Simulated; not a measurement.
CaNi2 under changes of volume

One of the cells (14.772 Å³/atom); the others are scaled copies at fixed shape and fractional positions:

```
Ni Ca
1.0
     0.00000    3.53875    3.53875
     3.53875    0.00000    3.53875
     3.53875    3.53875    0.00000
Ni Ca
4 2
Direct
  0.12500 0.12500 0.62500
  0.12500 0.62500 0.12500
  0.62500 0.12500 0.12500
  0.12500 0.12500 0.12500
  0.75000 0.75000 0.75000
  0.50000 0.50000 0.50000
```


- Program: an electronic-structure code
- Functional: PBE
- Potentials or basis: NC with PseudoDojo standard (PBE files)
- Cutoff: 1400 eV (not typed: the program's choice for these potentials)
- k mesh: 7 × 7 × 7
- Occupations: fermi-dirac, width 0.05 eV
- Spin: collinear spin, ferromagnetic start
- Starting moments: [1.0, 1.0, 1.0, 1.0, 0.0, 0.0] μB

| volume (Å³/atom) | energy over the lowest point (meV/atom) | pressure (GPa) |
| --- | --- | --- |
| 14.169 | ? | ? |
| 14.470 | 22.50 | 7.5 |
| 14.772 | 10.79 | 5.1 |
| 15.073 | 3.43 | 2.9 |
| 15.375 | 0.00 | 0.9 |

What does the run at 14.169 Å³/atom give?

Energy over the lowest point 39.07 meV/atom; pressure 10.2 GPa.

Worked out: A Birch-Murnaghan fit of order 2 (a polynomial in V^(-2/3)) to the other rows has its minimum at 15.51 Å³/atom, just outside them, with B0 = V·E''(V) = 93 GPa. It gives 38.96 meV/atom at 14.169 Å³/atom, against the run's 39.07, and -dE/dV = 10.1 GPa, against 10.2.

Energies are extrapolated to zero smearing.

Caveats: the starting moments weren't kept.

Cost: 5 timed runs behind this (PBE single point; inputs of 6 atoms) took 34 to 48 s of wall time each (median 36 s), on 2 threads of Intel Xeon 6975P-C (Granite Rapids). Launch command: `dft run input.yaml --threads 2 --pin off --max-ram 5120MiB --backend cpu --events-out ev --progress --plain --runs-dir out`. The hosts were shared, so the times are rough. The program was a development build.
